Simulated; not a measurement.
# C₄H₄F₄: a spread of methods and bases

How do the results and run time of C₄H₄F₄ respond when the settings are drawn wide?

Method: the settings change from run to run; program: unnamed code, Gaussian basis.

## 1. The molecule

The geometry comes from an earlier relaxation with PBE0-D4 in a triple-zeta def2 set; it is a stationary point, not always the lowest conformer.

SMILES `C/C(F)=C\C(F)(F)F`, 12 atoms, charge 0, spin multiplicity 1.

Atoms are counted from 1 here; the program's logs count them from 0.

Bond lengths: C1–C2 1.477 Å, C1–H9 1.093 Å, C1–H10 1.087 Å, C1–H11 1.093 Å, C2–F3 1.338 Å, C2–C4 1.325 Å, C4–C5 1.488 Å, C4–H12 1.081 Å, C5–F6 1.337 Å, C5–F7 1.345 Å, C5–F8 1.345 Å. Angles: C2–C1–H9 109.5°, C2–C1–H10 111.8°, C2–C1–H11 109.5°, H9–C1–H10 109.2°, H9–C1–H11 107.6°, H10–C1–H11 109.2°, C1–C2–F3 112.2°, C1–C2–C4 130.0°, F3–C2–C4 117.7°, C2–C4–C5 123.3°, C2–C4–H12 120.2°, C5–C4–H12 116.4°, C4–C5–F6 110.2°, C4–C5–F7 113.1°, C4–C5–F8 113.1°, F6–C5–F7 107.1°, F6–C5–F8 107.1°, F7–C5–F8 106.0°.

As a file:

```xyz
12
charge 0, multiplicity 1
C     0.3617   -1.5475   -0.2667
C     0.5701   -0.4512    0.7008
F     1.3167   -0.8319    1.7441
C     0.1375    0.8014    0.6765
C    -0.6998    1.3560   -0.4212
F    -0.9836    2.6407   -0.1822
F    -0.0968    1.3017   -1.6226
F    -1.8727    0.7128   -0.5656
H    -0.1282   -2.3869    0.2336
H    -0.2458   -1.2302   -1.1104
H     1.3295   -1.8998   -0.6328
H     0.3884    1.4795    1.4803
```

## 2. PBE0/def2-TZVPP

This run has coordinates scaled by 1.25, D3(BJ) dispersion.

The input, in.yaml:

```yaml
crystal:
  periodic: [false, false, false]
  atoms:
    - {symbol: C, position_ang: [0.452133, -1.934406, -0.333314]}
    - {symbol: C, position_ang: [0.712652, -0.563981, 0.876032]}
    - {symbol: F, position_ang: [1.645844, -1.039908, 2.180109]}
    - {symbol: C, position_ang: [0.171826, 1.001757, 0.845654]}
    - {symbol: C, position_ang: [-0.874771, 1.695011, -0.526502]}
    - {symbol: F, position_ang: [-1.229469, 3.300900, -0.227746]}
    - {symbol: F, position_ang: [-0.121013, 1.627120, -2.028271]}
    - {symbol: F, position_ang: [-2.340836, 0.891049, -0.706942]}
    - {symbol: H, position_ang: [-0.160290, -2.983571, 0.291995]}
    - {symbol: H, position_ang: [-0.307232, -1.537793, -1.387985]}
    - {symbol: H, position_ang: [1.661873, -2.374736, -0.790954]}
    - {symbol: H, position_ang: [0.485531, 1.849432, 1.850422]}
basis:
  gaussian: {orbitals: def2-TZVPP}
hamiltonian: {xc: {name: PBE0}, dispersion: d3bj}
output: {forces: true}
```

Run with:

```bash
dft run in.yaml --threads 4 --pin off --events-out ev --progress --plain --max-ram 11315MiB
```

The program printed (excerpt; [...] marks lines left out):

```text
Functional definition: PBE0
  name "PBE0"
  cite "Adamo & Barone, J. Chem. Phys. 110, 6158 (1999) doi:10.1063/1.478522"
  cite "Perdew, Burke & Ernzerhof, Phys. Rev. Lett. 77, 3865 (1996) doi:10.1103/PhysRevLett.77.3865"
  parent pbe
[...]
1580 factors; their error is unknown
[...]
mean field -15057.49432863 eV, -553.3527102410 hartree, gradient 1.9e-5 eV, S^2 0.000000; 0 other end points of the search recorded, 0 dependent functions left out
[...]
reference -15057.49435784 eV, -553.3527113143 hartree; 32, 32 occupied and 272, 272 virtual orbitals, 1580 factors
Total energy: -15057.67388234 eV, -553.3593087180 hartree
Atom 0 at     0.452133    -1.934406    -0.333314 Å, force     0.176735    -0.760493    -0.127133 eV/Å
Atom 1 at     0.712652    -0.563981     0.876032 Å, force    -0.884518     2.800256     0.085308 eV/Å
Atom 2 at     1.645844    -1.039908     2.180109 Å, force    -3.321130     1.936566    -4.504918 eV/Å
Atom 3 at     0.171826     1.001757     0.845654 Å, force     1.552209    -3.176951     0.827765 eV/Å
Atom 4 at    -0.874771     1.695011    -0.526502 Å, force    -0.723591     0.467744    -0.956433 eV/Å
Atom 5 at    -1.229469     3.300900    -0.227746 Å, force     1.324443    -6.169991    -1.211875 eV/Å
Atom 6 at    -0.121013     1.627120    -2.028271 Å, force    -2.926557     0.281748     5.463191 eV/Å
Atom 7 at    -2.340836     0.891049    -0.706942 Å, force     5.384729     3.038093     0.515810 eV/Å
Atom 8 at    -0.160290    -2.983571     0.291995 Å, force     2.081410     3.740087    -1.909122 eV/Å
Atom 9 at    -0.307232    -1.537793    -1.387985 Å, force     2.574495    -0.973697     3.783837 eV/Å
Atom 10 at     1.661873    -2.374736    -0.790954 Å, force    -4.015568     1.703263     1.714687 eV/Å
Atom 11 at     0.485531     1.849432     1.850422 Å, force    -1.222658    -2.886625    -3.681117 eV/Å
Dipole moment:     0.222150    -0.530637     0.075361 e Å
```

It took 7 s on 4 threads of Arm Neoverse V1, shared host; peak memory 0.92 GiB.

Largest force 6.426 eV/Å, dipole 2.79 D.

## 3. B3LYP/pcseg-2

Options: unrestricted orbitals, coordinates scaled by 1.05, a point charge of 0.50 e beside it, D3(BJ) dispersion.

The input, in.yaml:

```yaml
crystal:
  periodic: [false, false, false]
  atoms:
    - {symbol: C, position_ang: [0.379792, -1.624901, -0.279983]}
    - {symbol: C, position_ang: [0.598628, -0.473744, 0.735867]}
    - {symbol: F, position_ang: [1.382509, -0.873523, 1.831291]}
    - {symbol: C, position_ang: [0.144334, 0.841476, 0.710349]}
    - {symbol: C, position_ang: [-0.734807, 1.423809, -0.442262]}
    - {symbol: F, position_ang: [-1.032754, 2.772756, -0.191307]}
    - {symbol: F, position_ang: [-0.101651, 1.366781, -1.703747]}
    - {symbol: F, position_ang: [-1.966302, 0.748482, -0.593832]}
    - {symbol: H, position_ang: [-0.134644, -2.506200, 0.245276]}
    - {symbol: H, position_ang: [-0.258074, -1.291746, -1.165908]}
    - {symbol: H, position_ang: [1.395973, -1.994778, -0.664401]}
    - {symbol: H, position_ang: [0.407846, 1.553523, 1.554354]}
basis:
  gaussian: {orbitals: pcseg-2, point_charges: [{charge: 0.50, position_ang: [4.781, 0.895, 0.968]}]}
magnetization: {spin_polarized: true, initial_magnetization: 0}
hamiltonian: {xc: {name: B3LYP}, dispersion: d3bj}
output: {forces: true}
```

The command is unchanged.

The program printed (excerpt; [...] marks lines left out):

```text
Functional definition: B3LYP
  name "B3LYP"
  cite "Stephens, Devlin, Chabalowski & Frisch, J. Phys. Chem. 98, 11623 (1994) doi:10.1021/j100096a001"
  cite "Becke, Phys. Rev. A 38, 3098 (1988) doi:10.1103/PhysRevA.38.3098"
  cite "Lee, Yang & Parr, Phys. Rev. B 37, 785 (1988) doi:10.1103/PhysRevB.37.785"
  cite "Vosko, Wilk & Nusair, Can. J. Phys. 58, 1200 (1980) doi:10.1139/p80-159"
[...]
1468 factors; their error is unknown
[...]
mean field -15086.14230985 eV, -554.4055041325 hartree, gradient 2.0e-5 eV, S^2 0.000000; 0 other end points of the search recorded, 0 dependent functions left out
[...]
reference -15086.14259135 eV, -554.4055144774 hartree; 32, 32 occupied and 264, 264 virtual orbitals, 1468 factors
Total energy: -15086.52174784 eV, -554.4194482216 hartree
Atom 0 at     0.379792    -1.624901    -0.279983 Å, force     0.082530    -0.020528     0.193964 eV/Å
[...]
Atom 2 at     1.382509    -0.873523     1.831291 Å, force    -1.032767     0.695661    -1.516349 eV/Å
Atom 3 at     0.144334     0.841476     0.710349 Å, force     0.587150    -1.358900     0.069334 eV/Å
Atom 4 at    -0.734807     1.423809    -0.442262 Å, force    -0.424795     0.195131    -0.277494 eV/Å
Atom 5 at    -1.032754     2.772756    -0.191307 Å, force     0.561321    -2.423665    -0.460490 eV/Å
Atom 6 at    -0.101651     1.366781    -1.703747 Å, force    -1.062917     0.096994     2.099236 eV/Å
Atom 7 at    -1.966302     0.748482    -0.593832 Å, force     2.185744     1.188837     0.230545 eV/Å
Atom 8 at    -0.134644    -2.506200     0.245276 Å, force     0.738760     1.303888    -0.714677 eV/Å
Atom 9 at    -0.258074    -1.291746    -1.165908 Å, force     0.928990    -0.386941     1.344175 eV/Å
Atom 10 at     1.395973    -1.994778    -0.664401 Å, force    -1.442508     0.549097     0.565238 eV/Å
Atom 11 at     0.407846     1.553523     1.554354 Å, force    -0.493666    -1.056119    -1.297013 eV/Å
Dipole moment:     0.031350    -0.375133     0.018885 e Å
```

Wall time 12 s (4 threads of Arm Neoverse V1, shared host); peak memory 1.1 GiB.

Largest force 2.530 eV/Å, dipole 1.81 D, ⟨S²⟩ 0.000.

## 4. r2SCAN/cc-pVTZ-DK

Options: D3(BJ) dispersion.

The input, in.yaml:

```yaml
crystal:
  periodic: [false, false, false]
  atoms:
    - {symbol: C, position_ang: [0.361706, -1.547525, -0.266651]}
    - {symbol: C, position_ang: [0.570122, -0.451185, 0.700826]}
    - {symbol: F, position_ang: [1.316675, -0.831926, 1.744087]}
    - {symbol: C, position_ang: [0.137461, 0.801406, 0.676523]}
    - {symbol: C, position_ang: [-0.699817, 1.356009, -0.421202]}
    - {symbol: F, position_ang: [-0.983575, 2.640720, -0.182197]}
    - {symbol: F, position_ang: [-0.096810, 1.301696, -1.622617]}
    - {symbol: F, position_ang: [-1.872669, 0.712840, -0.565554]}
    - {symbol: H, position_ang: [-0.128232, -2.386857, 0.233596]}
    - {symbol: H, position_ang: [-0.245785, -1.230234, -1.110388]}
    - {symbol: H, position_ang: [1.329498, -1.899789, -0.632763]}
    - {symbol: H, position_ang: [0.388425, 1.479546, 1.480337]}
basis:
  gaussian: {orbitals: cc-pVTZ-DK}
hamiltonian: {xc: {name: r2SCAN}, dispersion: d3bj}
```

Same command.

The program printed (excerpt; [...] marks lines left out):

```text
Warning: the engine holds no damping parameters fitted to this dispersion correction and functional, so the run takes those fitted to r2scan beside the three-body term, which d3bj leaves out (hamiltonian.dispersion, under Limitations)
Functional definition: r2SCAN
  name "r2SCAN"
  cite "Furness, Kaplan, Ning, Perdew & Sun, J. Phys. Chem. Lett. 11, 8208 (2020) doi:10.1021/acs.jpclett.0c02405"
  cite "Furness, Kaplan, Ning, Perdew & Sun, J. Phys. Chem. Lett. 11, 9248 (2020) doi:10.1021/acs.jpclett.0c03077"
  parent r2scan
[...]
1484 factors; their error is unknown
[...]
mean field -15090.64717013 eV, -554.5710546941 hartree, gradient 5.8e-5 eV, S^2 0.000000; 0 other end points of the search recorded, 0 dependent functions left out
reference -15090.64717856 eV, -554.5710550041 hartree; 32, 32 occupied and 264, 264 virtual orbitals, 1484 factors
Total energy: -15090.71340636 eV, -554.5734888306 hartree
Relativity: scalar
```

It took 7 s on 4 threads of Arm Neoverse V1, shared host; peak memory 0.56 GiB.

## 5. PBE0/6-31G

This run has multiplicity 3, restricted open-shell orbitals, coordinates scaled by 0.92, a grid of angular degree 23, D4 dispersion.

The input, in.yaml:

```yaml
crystal:
  periodic: [false, false, false]
  atoms:
    - {symbol: C, position_ang: [0.332770, -1.423723, -0.245319]}
    - {symbol: C, position_ang: [0.524512, -0.415090, 0.644760]}
    - {symbol: F, position_ang: [1.211341, -0.765372, 1.604560]}
    - {symbol: C, position_ang: [0.126464, 0.737293, 0.622401]}
    - {symbol: C, position_ang: [-0.643831, 1.247528, -0.387506]}
    - {symbol: F, position_ang: [-0.904889, 2.429462, -0.167621]}
    - {symbol: F, position_ang: [-0.089066, 1.197560, -1.492807]}
    - {symbol: F, position_ang: [-1.722855, 0.655812, -0.520310]}
    - {symbol: H, position_ang: [-0.117973, -2.195908, 0.214908]}
    - {symbol: H, position_ang: [-0.226122, -1.131815, -1.021557]}
    - {symbol: H, position_ang: [1.223139, -1.747805, -0.582142]}
    - {symbol: H, position_ang: [0.357351, 1.361182, 1.361910]}
basis:
  gaussian: {orbitals: 6-31G, final_grid: {core_spheres: 8, valence_spheres: 7, degree: 23}}
magnetization: {spin_polarized: false, initial_magnetization: 2}
hamiltonian: {xc: {name: PBE0}, dispersion: d4}
output: {forces: true}
```

Same command.

The program printed (excerpt; [...] marks lines left out):

```text
Functional definition: PBE0
  name "PBE0"
  cite "Adamo & Barone, J. Chem. Phys. 110, 6158 (1999) doi:10.1063/1.478522"
  cite "Perdew, Burke & Ernzerhof, Phys. Rev. Lett. 77, 3865 (1996) doi:10.1103/PhysRevLett.77.3865"
  parent pbe
[...]
936 factors; integrals over basis functions are off by at most 1.8e-4 eV
[...]
mean field -15051.14162705 eV, -553.1192527638 hartree, gradient 4.6e-5 eV, S^2 2.000000; 0 other end points of the search recorded, 0 dependent functions left out
[...]
reference -15051.14163765 eV, -553.1192531534 hartree; 33, 31 occupied and 47, 49 virtual orbitals, 936 factors
Total energy: -15051.35661078 eV, -553.1271532701 hartree
Atom 0 at     0.332770    -1.423723    -0.245319 Å, force    -0.477978    -0.123685    -0.870336 eV/Å
Atom 1 at     0.524512    -0.415090     0.644760 Å, force     2.221626   -13.587011    -3.896751 eV/Å
Atom 2 at     1.211341    -0.765372     1.604560 Å, force     5.875936    -2.370754     8.563474 eV/Å
Atom 3 at     0.126464     0.737293     0.622401 Å, force    -4.592330    15.064092     0.729629 eV/Å
Atom 4 at    -0.643831     1.247528    -0.387506 Å, force     3.323758    -1.418626     4.798343 eV/Å
Atom 5 at    -0.904889     2.429462    -0.167621 Å, force    -2.346521    11.077416     2.230856 eV/Å
Atom 6 at    -0.089066     1.197560    -1.492807 Å, force     5.537444    -0.809142   -10.121485 eV/Å
Atom 7 at    -1.722855     0.655812    -0.520310 Å, force    -9.886342    -5.925772    -0.940320 eV/Å
Atom 8 at    -0.117973    -2.195908     0.214908 Å, force    -1.927994    -3.600148     1.543052 eV/Å
Atom 9 at    -0.226122    -1.131815    -1.021557 Å, force    -2.204656     0.767039    -3.278645 eV/Å
Atom 10 at     1.223139    -1.747805    -0.582142 Å, force     3.599395    -1.752762    -1.742165 eV/Å
Atom 11 at     0.357351     1.361182     1.361910 Å, force     0.877662     2.679351     2.984350 eV/Å
Dipole moment:     0.126692    -0.149512     0.129113 e Å
```

It took 1.8 s on 4 threads of Arm Neoverse V1, shared host; peak memory 0.56 GiB.

Largest force 15.765 eV/Å, dipole 1.13 D.

(Part 1 of 2 ends here.)
